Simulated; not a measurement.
# SiNi3Mo2: what a guessed cell relaxes into, part 2 of 3

The task: take a trial cell of SiNi3Mo2 to zero force and stress.

DFT PBE, scalar-relativistic, plane waves, PAW. The steps go on from the part before.

### Step 3. Coarse relaxation

input.yaml

```yaml
crystal:
  lattice:
    - [4.72618151, 0.0, 0.0]
    - [-2.36309076, 4.09299325, 0.0]
    - [0.0, 0.0, 7.46894455]
  atoms:
    - { symbol: Si, position: [0.0, 0.0, 0.0] }
    - { symbol: Si, position: [0.0, 0.0, 0.5] }
    - { symbol: Ni, position: [0.16964896, 0.33929792, 0.75], spin: -2.0 }
    - { symbol: Ni, position: [0.66070208, 0.83035104, 0.75], spin: 2.0 }
    - { symbol: Ni, position: [0.16964896, 0.83035104, 0.75], spin: -2.0 }
    - { symbol: Ni, position: [0.83035104, 0.66070208, 0.25], spin: -2.0 }
    - { symbol: Ni, position: [0.33929792, 0.16964896, 0.25], spin: -2.0 }
    - { symbol: Ni, position: [0.83035104, 0.16964896, 0.25], spin: 2.0 }
    - { symbol: Mo, position: [0.66666667, 0.33333333, 0.93362552] }
    - { symbol: Mo, position: [0.33333333, 0.66666667, 0.06637448] }
    - { symbol: Mo, position: [0.33333333, 0.66666667, 0.43362552] }
    - { symbol: Mo, position: [0.66666667, 0.33333333, 0.56637448] }
basis:
  ecutwfc: 420
kpoints:
  mp_grid: { grid: [6, 6, 4] }
hamiltonian:
  xc: pbe
scf:
  occupations: { method: gaussian, width: 0.1 }
  lower_state_search: "off"
output:
  forces: true
  stress: true
  eigenvalues: true
  populations: true
magnetization:
  spin_polarized: true
relax:
  adjacent_minimum: "off"
  f_tol: 0.04
  max_steps: 70
  cell: { stress_tol: 0.4 }
```

The run is started by

```bash
dft run input.yaml --threads 4 --pin off --max-ram 8192MiB --backend cpu --events-out ev --progress --plain --runs-dir out
```

Standard output:

```text
Warning: RAYON_NUM_THREADS=4 ignored (pool sized by the plan → 4); use --threads N
Engine: dft, aarch64-unknown-linux-gnu
Pseudopotentials: kind: paw
Pseudopotential: Si, paw, valence charge 4, recommended cutoff 420 eV (normal), Si.paw
Pseudopotential: Ni, paw, valence charge 18, recommended cutoff 420 eV (normal), Ni.paw
Pseudopotential: Mo, paw, valence charge 14, recommended cutoff 420 eV (normal), Mo.paw
Functional definition: PBE
  parameter kappa = 0.804
  parameter beta = 0.06672455060314922
  exchange = pbe_x(kappa = kappa, mu = beta*pi^2/3)
  correlation = pbe_c(beta = beta)
Crystal: 12 atoms, lattice volume = 144.481 Å³
Basis set: ecut = 420 eV, 2815 PW (Γ), exchange–correlation on 64×64×100 points (8 copies of the dense FFT grid, shifted against one another)
Bands: 111, of which v1, the nominal top of the filled ones, is band 86 counted from 1 (85 counted from 0)
Symmetry: 4 space group operations
Space group: Ama2 (ITA 40), of the structure as read, at distance tolerance 5.2e-5 Å
Magnetic group: BNS 40.203 (UNI 301), of the structure as read, at distance tolerance 5.2e-5 Å
k-points: 39 of 144 (time reversal used)
Non-local potential: Si, projectors of the file, l = 0: 2, l = 1: 2, l = 2: 2
Non-local potential: Ni, projectors of the file, l = 0: 3, l = 1: 2, l = 2: 3, l = 3: 1
Non-local potential: Mo, projectors of the file, l = 0: 3, l = 1: 2, l = 2: 2, l = 3: 1
PAW form: soft (Blöchl's): semilocal exchange-correlation on the pseudo side does not see the compensation charge
PAW one-centre angular grid: Si, 110 points (default); XC on 64 Gauss nodes
PAW one-centre angular grid: Ni, 590 points (default); XC on 64 Gauss nodes
PAW one-centre angular grid: Mo, 590 points (default); XC on 64 Gauss nodes
Initial density: superposition of atomic densities (chi_scale 0.1, normalization cell)
Starting moments: Σ|m| = 12 μB on 6 of 12 sites
Initial wavefunctions: pseudopotential atomic-orbital guess
Functional: x = pbe(κ = 0.804, μ = 0.2195149727645171), c = pbe(β = 0.06672455060314922)
SCF iter   1: F=—  HF=-56148.605275 eV  |F-HF|=—  |Δ(HF+E_count)|=         —  Δρ=2.02e-1 (↑2.02e-1 ↓1.62e-1)  dr2=1.04e2  dr2_m=2.98e1  M=-1.373 μB ∫|m|=2.949 μB  β_m=0.30  ethr=3.10e-3  ⟨swp⟩=5.0  Hψ=28376  notcnv=0  defer=122
preconditioner: auto → Kerker (q_TF=auto, 2.809 Å⁻¹)  [metal: Δε(μ)=0.004 eV  Ē_g=14.502 eV  σ=0.100 eV  W_gap=0.02  n_scr=54 (ndim 8)  ℏωp=33.3 eV  f_vac=0.000  D(μ)=16.51/eV (n_scr^D=232)]
spin=Collinear: Kerker preconditioning applied to the charge; magnetization (m = ρ↑ − ρ↓) channel mixes plain (no charge-response kernel on spin).
SCF iter   2: F=—  HF=-56139.412456 eV  |F-HF|=—  |Δ(HF+E_count)|=    9.19e0  Δρ=1.34e-1 (↑1.18e-1 ↓1.34e-1)  dr2=1.52e1  dr2_m=1.56e1  M=-1.661 μB ∫|m|=5.308 μB  β_m=0.30  ethr=3.10e-3  ⟨swp⟩=3.0  Hψ=17338  notcnv=0  defer=1281
SCF iter   3: F=—  HF=-56136.735886 eV  |F-HF|=—  |Δ(HF+E_count)|=    2.68e0  Δρ=1.33e-1 (↑1.23e-1 ↓1.33e-1)  dr2=1.20e1  dr2_m=2.03e1  M=-2.027 μB ∫|m|=4.627 μB  β_m=0.30  ethr=3.10e-3  ⟨swp⟩=2.8  Hψ=16456  notcnv=0  defer=1298
SCF iter   4: F=—  HF=-56135.350991 eV  |F-HF|=—  |Δ(HF+E_count)|=    1.38e0  Δρ=1.31e-1 (↑1.31e-1 ↓9.06e-2)  dr2=5.02e0  dr2_m=1.53e1  M=-1.193 μB ∫|m|=5.565 μB  β_m=0.30  ethr=3.10e-3  ⟨swp⟩=3.4  Hψ=12876  notcnv=0  defer=1296
SCF iter   5: F=—  HF=-56136.087809 eV  |F-HF|=—  |Δ(HF+E_count)|=   7.37e-1  Δρ=9.26e-2 (↑8.55e-2 ↓9.26e-2)  dr2=3.35e-1  dr2_m=1.04e1  M=-1.761 μB ∫|m|=4.788 μB  β_m=0.30  ethr=2.92e-3  ⟨swp⟩=2.1  Hψ=10338  notcnv=0  defer=1265
Mixer restart at iter 5: flushing history
spin-set hold released at iteration 5 (the charge has settled, or the pull on large starting moments outlasts its swing): the magnetisation degrees of freedom join the quasi-Newton model from the next iteration; the mixer history was flushed
SCF iter   6: F=—  HF=-56136.737852 eV  |F-HF|=—  |Δ(HF+E_count)|=   6.50e-1  Δρ=7.86e-2 (↑7.86e-2 ↓6.98e-2)  dr2=2.66e-1  dr2_m=7.25e0  M=-1.512 μB ∫|m|=4.101 μB  β_m=0.54  ethr=1.95e-4  ⟨swp⟩=1.8  Hψ=9594  notcnv=0  defer=1260
SCF iter   7: F=—  HF=-56141.487973 eV  |F-HF|=—  |Δ(HF+E_count)|=    4.75e0  Δρ=1.29e-1 (↑1.01e-1 ↓1.29e-1)  dr2=5.91e1  dr2_m=7.48e-1  M=-1.467 μB ∫|m|=2.154 μB  β_m=0.19  ethr=1.55e-4  ⟨swp⟩=3.7  Hψ=18869  notcnv=0  defer=1243  recentre
SCF iter   8: F=—  HF=-56137.665183 eV  |F-HF|=—  |Δ(HF+E_count)|=    3.82e0  Δρ=4.50e-2 (↑4.50e-2 ↓3.43e-2)  dr2=2.95e-1  dr2_m=2.03e0  M=-1.240 μB ∫|m|=2.778 μB  β_m=0.29  ethr=1.55e-4  ⟨swp⟩=3.4  Hψ=19098  notcnv=0  defer=1216
SCF iter   9: F=—  HF=-56138.032631 eV  |F-HF|=—  |Δ(HF+E_count)|=   3.67e-1  Δρ=6.65e-3 (↑6.65e-3 ↓5.70e-3)  dr2=5.28e-2  dr2_m=3.63e-2  M=-0.792 μB ∫|m|=1.025 μB  β_m=0.37  ethr=1.55e-4  ⟨swp⟩=2.1  Hψ=13166  notcnv=0  defer=1221
SCF iter  10: F=—  HF=-56138.048062 eV  |F-HF|=—  |Δ(HF+E_count)|=   1.54e-2  Δρ=5.65e-3 (↑4.48e-3 ↓5.65e-3)  dr2=6.57e-2  dr2_m=1.69e-2  M=-0.743 μB ∫|m|=0.921 μB  β_m=0.47  ethr=3.07e-5  ⟨swp⟩=2.2  Hψ=12477  notcnv=0  defer=1221
SCF iter  11: F=—  HF=-56138.058546 eV  |F-HF|=—  |Δ(HF+E_count)|=   1.05e-2  Δρ=6.00e-3 (↑6.00e-3 ↓3.53e-3)  dr2=7.76e-2  dr2_m=9.05e-3  M=-0.715 μB ∫|m|=0.859 μB  β_m=0.52  ethr=3.07e-5  ⟨swp⟩=2.0  Hψ=10652  notcnv=0  defer=1221
SCF iter  12: F=—  HF=-56138.063866 eV  |F-HF|=—  |Δ(HF+E_count)|=   5.32e-3  Δρ=2.24e-3 (↑2.24e-3 ↓2.02e-3)  dr2=9.02e-3  dr2_m=3.04e-3  M=-0.653 μB ∫|m|=0.757 μB  β_m=0.76  ethr=3.07e-5  ⟨swp⟩=1.5  Hψ=8614  notcnv=0  defer=1217
SCF iter  13: F=—  HF=-56138.067058 eV  |F-HF|=—  |Δ(HF+E_count)|=   3.19e-3  Δρ=1.30e-3 (↑1.30e-3 ↓7.74e-4)  dr2=1.12e-3  dr2_m=1.14e-3  M=-0.560 μB ∫|m|=0.636 μB  β_m=0.88  ethr=5.24e-6  ⟨swp⟩=2.0  Hψ=10737  notcnv=0  defer=1217
SCF iter  14: F=—  HF=-56138.067940 eV  |F-HF|=—  |Δ(HF+E_count)|=   8.82e-4  Δρ=1.20e-3 (↑1.20e-3 ↓6.85e-4)  dr2=6.80e-4  dr2_m=1.01e-3  M=-0.463 μB ∫|m|=0.526 μB  β_m=0.94  ethr=6.53e-7  ⟨swp⟩=2.0  Hψ=11000  notcnv=0  defer=1217
SCF iter  15: F=—  HF=-56138.068554 eV  |F-HF|=—  |Δ(HF+E_count)|=   6.14e-4  Δρ=9.48e-4 (↑9.48e-4 ↓5.80e-4)  dr2=7.39e-4  dr2_m=5.62e-4  M=-0.352 μB ∫|m|=0.399 μB  β_m=0.56  ethr=3.96e-7  ⟨swp⟩=2.0  Hψ=13036  notcnv=0  defer=1217
SCF iter  16: F=—  HF=-56138.069056 eV  |F-HF|=—  |Δ(HF+E_count)|=   5.02e-4  Δρ=6.86e-4 (↑6.86e-4 ↓2.40e-4)  dr2=5.15e-4  dr2_m=1.85e-4  M=-0.199 μB ∫|m|=0.228 μB  β_m=0.81  ethr=3.96e-7  ⟨swp⟩=2.0  Hψ=12034  notcnv=0  defer=1217
SCF iter  17: F=—  HF=-56138.069284 eV  |F-HF|=—  |Δ(HF+E_count)|=   2.28e-4  Δρ=3.99e-4 (↑2.88e-4 ↓3.99e-4)  dr2=4.48e-4  dr2_m=2.74e-5  M=-0.062 μB ∫|m|=0.071 μB  β_m=0.89  ethr=2.99e-7  ⟨swp⟩=2.0  Hψ=12500  notcnv=0  defer=1217
SCF iter  18: F=—  HF=-56138.069378 eV  |F-HF|=—  |Δ(HF+E_count)|=   9.32e-5  Δρ=6.33e-4 (↑5.57e-4 ↓6.33e-4)  dr2=1.54e-3  dr2_m=8.56e-6  M=-0.039 μB ∫|m|=0.045 μB  β_m=0.66  ethr=2.60e-7  ⟨swp⟩=2.0  Hψ=10370  notcnv=0  defer=1217  recentre
SCF iter  19: F=—  HF=-56138.069301 eV  |F-HF|=—  |Δ(HF+E_count)|=   7.68e-5  Δρ=2.43e-4 (↑2.43e-4 ↓1.88e-4)  dr2=1.97e-4  dr2_m=3.22e-6  M=-0.009 μB ∫|m|=0.011 μB  β_m=0.57  ethr=2.60e-7  ⟨swp⟩=2.0  Hψ=10212  notcnv=0  defer=1217
SCF iter  20: F=—  HF=-56138.069300 eV  |F-HF|=—  |Δ(HF+E_count)|=   6.66e-7  Δρ=1.42e-4 (↑1.25e-4 ↓1.42e-4)  dr2=7.37e-5  dr2_m=2.05e-6  M=-0.007 μB ∫|m|=0.009 μB  β_m=0.50  ethr=1.15e-7  ⟨swp⟩=2.0  Hψ=9316  notcnv=0  defer=1217
SCF iter  21: F=—  HF=-56138.069318 eV  |F-HF|=—  |Δ(HF+E_count)|=   1.82e-5  Δρ=6.57e-5 (↑5.54e-5 ↓6.57e-5)  dr2=1.32e-5  dr2_m=1.03e-6  M=-0.003 μB ∫|m|=0.004 μB  β_m=0.75  ethr=4.29e-8  ⟨swp⟩=1.0  Hψ=8075  notcnv=0  defer=1219
SCF iter  22: F=—  HF=-56138.069319 eV  |F-HF|=—  |Δ(HF+E_count)|=   3.25e-7  Δρ=3.38e-5 (↑3.38e-5 ↓2.41e-5)  dr2=3.30e-6  dr2_m=1.91e-7  M=0.000 μB ∫|m|=0.001 μB  β_m=0.83  ethr=7.68e-9  ⟨swp⟩=1.7  Hψ=8731  notcnv=0  defer=1219
SCF iter  23: F=—  HF=-56138.069319 eV  |F-HF|=—  |Δ(HF+E_count)|=   7.86e-8  Δρ=1.58e-5 (↑1.58e-5 ↓1.37e-5)  dr2=8.56e-7  dr2_m=2.76e-8  M=0.000 μB ∫|m|=0.001 μB  β_m=0.84  ethr=1.92e-9  ⟨swp⟩=2.0  Hψ=10031  notcnv=0  defer=1219
SCF iter  24: F=—  HF=-56138.069319 eV  |F-HF|=—  |Δ(HF+E_count)|=   1.23e-8  Δρ=1.11e-5 (↑1.11e-5 ↓1.02e-5)  dr2=4.88e-7  dr2_m=8.90e-9  M=0.000 μB ∫|m|=0.000 μB  β_m=0.92  ethr=4.97e-10  ⟨swp⟩=1.0  Hψ=7390  notcnv=0  defer=1219
SCF iter  25: F=—  HF=-56138.069319 eV  |F-HF|=—  |Δ(HF+E_count)|=   1.66e-8  Δρ=7.33e-6 (↑7.33e-6 ↓5.94e-6)  dr2=1.85e-7  dr2_m=1.88e-9  M=0.000 μB ∫|m|=0.000 μB  β_m=0.71  ethr=2.84e-10  ⟨swp⟩=2.0  Hψ=9489  notcnv=0  defer=1219
iter 26 did not close the SCF: its close was put off for a magnetic moment that had not settled (scf_convergence_deferred on its scf_iter line)
SCF iter  26: F=-56138.069318 eV  HF=-56138.069319 eV  |F-HF|=8.82e-8  |Δ(HF+E_count)|=   7.44e-9  Δρ=4.65e-6 (↑4.65e-6 ↓4.37e-6)  dr2=8.93e-8  dr2_m=3.36e-10  M=-0.000 μB ∫|m|=0.000 μB  β_m=0.47  ethr=5.81e-11  ⟨swp⟩=10.2  Hψ=36383  notcnv=0
iter 27 did not close the SCF: its close was put off until two iterations running show no level that it waits for move by more than its bar (scf_convergence_deferred on its scf_iter line)
SCF iter  27: F=-56138.069319 eV  HF=-56138.069319 eV  |F-HF|=2.76e-10  |Δ(HF+E_count)|=   5.47e-9  Δρ=5.86e-7 (↑5.86e-7 ↓4.97e-7)  dr2=7.75e-10  dr2_m=1.22e-10  M=-0.000 μB ∫|m|=0.000 μB  β_m=0.74  ethr=5.19e-11  ⟨swp⟩=2.1  Hψ=20583  notcnv=0
SCF iter  28: F=-56138.069319 eV  HF=-56138.069319 eV  |F-HF|=4.00e-10  |Δ(HF+E_count)|=  4.00e-10  Δρ=3.96e-7 (↑3.96e-7 ↓3.12e-7)  dr2=4.39e-10  dr2_m=4.13e-11  M=-0.000 μB ∫|m|=0.000 μB  ethr=1.00e-12  ⟨swp⟩=1.2  Hψ=19394  notcnv=0
WARN: the starting moments were not kept: the SCF closed with an absolute magnetisation of 4.4e-5 μB, where they sum to 12 μB in size (6 sites). That is at most 0.1 of that sum. Measured as dr2_m measures the in/out step, that magnetisation stands 6.9e-10 eV from none, at or under the dr2_threshold of 1.0e-7 eV: it is no larger than a step whose dr2_m would equal this threshold. The system may hold no moment; this SCF shows only that its start led to no more than that. To try another start: raise the starting moments (crystal.atoms[].spin, magnetization.per_species, magnetization.initial_magnetization, or on a non-collinear deck that types none of these the spinor_matrix: blocks that start its atoms; where the total moment is fixed, keep their sum and leave initial_magnetization as it is; typed ones take the place of any that the run laid by itself, positive ones on a crystal's lanthanoids without a Hubbard term where scf.initial_density.shell_occupations: [] is typed) or, if the notice of its spin-set hold's release reads "site moments contracting" or "site moments show no strong build", lengthen the hold (scf.mixing.spin_hold: { on: { confirm: 4 } }). Each may lead to a state that holds a moment. A second SCF, from the converged charge density, with the starting moments and any scf.initial_density.shell_occupations laid on it anew, would have followed, and was not run: the deck does not ask for one (magnetization.retry_lost_moments is false, the default). To let it run, set magnetization.retry_lost_moments: true and run the deck again, where that key's refused combinations let it; where memory then withholds it, that run's warning says so.
SCF 1 converged in 28 iterations: F = -56138.069319 eV  dr2 = 4.39e-10
relax step   1: F+E_penalty+E_count = -56138.06931850 eV  Δ(F+E_penalty+E_count) = +0.000e0 eV  max|allowed force component| = 1.622e-1 eV/Å  Δτ_max = 0.0000 Å  P = +5.216 GPa  Ω = 144.481 Å³  (28 SCF iters, dr2 threshold 1.00e-7 eV, accepted)
[... 28 lines left out ...]
relax step   2: F+E_penalty+E_count = -56138.11885677 eV  Δ(F+E_penalty+E_count) = -4.954e-2 eV  max|allowed force component| = 2.719e-2 eV/Å  Δτ_max = 0.0124 Å  P = +0.335 GPa  Ω = 147.201 Å³  energy of the carried Pulay correction = -9.566e-4 eV  (15 SCF iters, dr2 threshold 1.20e-6 eV, accepted)
[... 22 lines left out ...]
relax step   3: F+E_penalty+E_count = -56138.11912611 eV  Δ(F+E_penalty+E_count) = -2.693e-4 eV  max|allowed force component| = 1.641e-2 eV/Å  Δτ_max = 0.0017 Å  P = +0.015 GPa  Ω = 147.393 Å³  energy of the carried Pulay correction = -1.023e-3 eV  (12 SCF iters, dr2 threshold 4.47e-7 eV, accepted)
[... 20 lines left out ...]
relax step   4: F+E_penalty+E_count = -56138.12011847 eV  Δ(F+E_penalty+E_count) = -9.924e-4 eV  max|allowed force component| = 1.642e-2 eV/Å  Δτ_max = 0.0000 Å  P = +0.011 GPa  Ω = 147.393 Å³  stress off target by 4.94e-2 GPa  SCF on the basis re-selected at this cell (its energy is not comparable with the rows above)  (10 SCF iters)
basis re-selected at this cell: Δ(F+E_penalty+E_count) = -9.924e-4 eV, ΔP = -0.003 GPa vs the last step (what re-selecting the basis moved, of the pressure what is left beyond the Pulay correction that the steps carried, after the strain that the cell walked since its last selection, with what the two solves' SCF thresholds leave and, on support functions, any second-order correction that the steps lacked; it is no measure of the basis error at this ecutwfc). The dense FFT grid was sized anew with the basis: this SCF ran on 32×32×54 points, the steps before it on 32×32×50, so part of this shift can come from that change (see relax.cell in the input reference). This SCF's stress stands 4.94e-2 GPa from its target on what of the cell is left free (relax.cell.stress_tol is 4.00e-1 GPa) and its largest allowed force component is 1.64e-2 eV/Å (relax.f_tol is 4.00e-2 eV/Å): within both
SCF converged after 10 iterations
Magnetization: 0.0003 μB (86.0001 up, 85.9999 down)
Absolute magnetization: 0.0003 μB (∫|ρ↑−ρ↓|, with the PAW one-centre terms)
Spin contamination: 0.0000 ħ² per cell (⟨S²⟩ above its minimum at these occupations)
Per-site moments (μB) at R_I (Å): [(-9.374417602896843e-7, 0.9666314443401094), (-9.374417604774326e-7, 0.9666314443401094), (3.780686599345008e-5, 0.9642943972088754), (3.751016803566841e-5, 0.9642943136847276), (3.780740689472434e-5, 0.9642943136847276), (3.780686599343553e-5, 0.9642943972088749), (3.7807406894750585e-5, 0.9642943136847278), (3.751016803587962e-5, 0.9642943136847278), (1.0972424063880785e-5, 1.1258371019972404), (1.0972424063962305e-5, 1.1258371019972406), (1.0972424063998116e-5, 1.1258371019972406), (1.0972424063893126e-5, 1.1258371019972404)]
Free energy (F): -56138.120118 eV
Harris-Foulkes:  -56138.120118 eV  (|F-HF|=5.17e-10)
Internal energy: -56138.059422 eV  (E = F + TS)
E sigma→0 (E₀):  -56138.089770 eV
Entropy (-TS):   -0.060696 eV (-5.058 meV/atom)
Fermi energy:    19.069603 eV
--- Per-component energies (eV) ---
  E_band       = -1856.296713
  E_kinetic    = 3549.034575
  E_local      = -27318.166836  (includes V_loc(G=0)·N_el)
  E_nonlocal   = 4410.781295
  E_hartree    = 11441.687394
  E_xc         = -1363.392662
  E_vxc        = -1679.614673  (∫ρ·V_xc dr)
  E_paw        = -23591.851557  (= ΣΔE_a)
  E_vpaw       = -3701.709841  (= ΣTr[D̂ρ^β])
  E_aug_tail   = 0.003252  (compensation charges beyond the density's cutoff)
  E_ewald      = -23266.154884
  E_smearing   = -0.060696  (= −TS)
  E_closure    = 0.000000  (closes the sum)
  Σ components = -56138.120118   (vs F -56138.120118, Δ=0.00e0)
--- Forces (eV/Å), atoms counted from 1 ---
  atom   1  Si    -0.00000576    -0.00000000     0.00000000
  atom   2  Si    -0.00000576    -0.00000000    -0.00000000
  atom   3  Ni     0.00000027     0.01641512     0.00000000
  atom   4  Ni    -0.01421379    -0.00820618     0.00000000
  atom   5  Ni     0.01421559    -0.00820691     0.00000000
  atom   6  Ni     0.00000027    -0.01641512     0.00000000
  atom   7  Ni     0.01421559     0.00820691     0.00000000
  atom   8  Ni    -0.01421379     0.00820618     0.00000000
  atom   9  Mo     0.00000166    -0.00000191     0.00043674
  atom  10  Mo     0.00000166     0.00000191    -0.00043674
  atom  11  Mo     0.00000166     0.00000191     0.00043674
  atom  12  Mo     0.00000166    -0.00000191    -0.00043674
  max |Σ_I F_I| component: 7.16e-7 eV/Å
--- Stress (GPa, compression-positive) ---
       -0.007787       0.000000       0.000000
        0.000000      -0.007809       0.000000
        0.000000       0.000000       0.049356
  P = ⅓ Tr σ = 0.0113 GPa (0.113 kbar)
--- Band table (eV; the first three rows and the last of 78) ---
  k-point 0 ↑: bands = ["-84.4462", "-84.4462", "-84.4146", "-84.4146", "-84.4146", "-84.4146", "-45.0510", "-45.0508", "-44.8747", "-44.8747", "-44.8746", "-44.8746", "-44.8185", "-44.8164", "-44.7874", "-44.7874", "-44.7873", "-44.7873", "-44.7393", "-44.7393", "-44.7393", "-44.7393", "-44.6943", "-44.6942", "-41.8112", "-41.7662", "-41.7324", "-41.6891", "-16.0248", "-16.0248", "-15.9825", "-15.9825", "-15.9673", "-15.9610", "-15.7278", "-15.7278", "-15.6840", "-15.6840", "-15.5843", "-15.5708", "8.2411", "9.8451", "11.6559", "13.4794", "13.4794", "14.2128", "14.5238", "14.7194", "14.7940", "14.8267", "14.8267", "14.8634", "14.8634", "15.1101", "15.8234", "15.9234", "15.9234", "16.0535", "16.0535", "16.0995", "16.0995", "16.3611", "16.3611", "16.7470", "16.7470", "16.8230", "17.1987", "17.4228", "17.5153", "17.5153", "17.5240", "17.5240", "17.6711", "17.6711", "17.7085", "17.7541", "17.7541", "17.7774", "17.8532", "17.8532", "18.2921", "18.2921", "18.9308", "18.9312", "19.1743", "19.1845", "19.1845", "19.1857", "19.1857", "20.3809", "20.7896", "20.7896", "20.7993", "21.3186", "21.3186", "21.8464", "21.8464", "23.3835", "23.4616", "24.0275", "24.0461", "24.0461", "24.4934", "24.4934", "25.4005", "25.4005", "26.1481", "26.1481", "26.4858", "27.5775", "28.0383"]
[... 3 lines left out ...]
--- Relaxed structure (3 steps of the walk, 3 accepted, 1 SCFs on fresh bases) ---
  F+E_penalty+E_count = -56138.12011847 eV   max|allowed force component| = 1.642e-2 eV/Å   (the final SCF, on the basis selected at the relaxed cell)
  cell:  # Å, volume = 147.3929 Å³
    - [4.753452483787074, 2.9034083903228896e-9, 0.0]
    - [-2.3767262444079624, 4.116610952059737, 0.0]
    - [0.0, 0.0, 7.5322999826539725]
  atoms:
    - { symbol: Si, position: [7.987221688999539e-8, -2.0012057435075296e-20, -1.6116148770203715e-36] }
    - { symbol: Si, position: [7.987221688999539e-8, -2.0012057435075296e-20, 0.49999999999999994] }
    - { symbol: Ni, position: [0.1694045096356658, 0.33880905071953404, 0.7499999999999999] }
    - { symbol: Ni, position: [0.661190909955016, 0.8305954584347045, 0.7499999999999999] }
    - { symbol: Ni, position: [0.16940452660522298, 0.8305954497098933, 0.7499999999999999] }
    - { symbol: Ni, position: [0.8305954589161315, 0.6611909492804657, 0.24999999999999997] }
    - { symbol: Ni, position: [0.3388090768953297, 0.16940455029010668, 0.24999999999999997] }
    - { symbol: Ni, position: [0.8305954515203118, 0.16940454156529558, 0.24999999999999997] }
    - { symbol: Mo, position: [0.6666666681252514, 0.333333382886559, 0.9350582578075081] }
    - { symbol: Mo, position: [0.33333328523869227, 0.6666666171134408, 0.0649417421924919] }
    - { symbol: Mo, position: [0.33333328523869227, 0.6666666171134408, 0.43505825780750806] }
    - { symbol: Mo, position: [0.6666666681252514, 0.333333382886559, 0.5649417421924918] }
--- Löwdin populations: 12 sites ---
  site symbol       q [e]    m [muB]
     0     Si      4.3716    -0.0000
     1     Si      4.3716    -0.0000
     2     Ni     17.5437     0.0000
     3     Ni     17.5437     0.0000
     4     Ni     17.5437     0.0000
     5     Ni     17.5437     0.0000
     6     Ni     17.5437     0.0000
     7     Ni     17.5437     0.0000
     8     Mo     14.0631     0.0000
     9     Mo     14.0631     0.0000
    10     Mo     14.0631     0.0000
    11     Mo     14.0631     0.0000
  spilling = 0.010129 (of n_electrons = 172.000000)
```

Wall time 5.1 min (4 threads of Arm Neoverse V2, shared host); peak memory 1.2 GiB.

Relaxation path:

| step | energy from step 1 (eV/cell) | largest force component (eV/Å) | pressure (GPa) | volume (Å³) |
| --- | --- | --- | --- | --- |
| 1 | 0.0000 | 0.1622 | 5.22 | 144.48 |
| 2 | -0.0495 | 0.0272 | 0.34 | 147.20 |
| 3 | -0.0498 | 0.0164 | 0.01 | 147.39 |
| 4 | -0.0508 | 0.0164 | 0.01 | 147.39 |

Step 1 is the start. Step 4 repeats the geometry before it on a plane-wave basis chosen anew for that cell, so its energy need not be comparable with the rows above.

|  | before | after | change |
| --- | --- | --- | --- |
| a (Å) | 4.726 | 4.753 | +0.6 % |
| b (Å) | 4.726 | 4.753 | +0.6 % |
| c (Å) | 7.469 | 7.532 | +0.8 % |
| volume (Å³/atom) | 12.04 | 12.28 | +2.0 % |
| shortest distance (Å) | 2.321 | 2.338 | +0.7 % |
| space group (0.01 Å) | P6_3/mmc | P6_3/mmc | same |

By site:

```csv
atom,Löwdin electrons
Si1,4.37
Si2,4.37
Ni3,17.54
Ni4,17.54
Ni5,17.54
Ni6,17.54
Ni7,17.54
Ni8,17.54
Mo9,14.06
Mo10,14.06
Mo11,14.06
Mo12,14.06
```

The Löwdin counts miss 1.74 of the 172 electrons, which the atomic orbitals do not span, so they are no charges.

(Continued in part 3 of 3.)
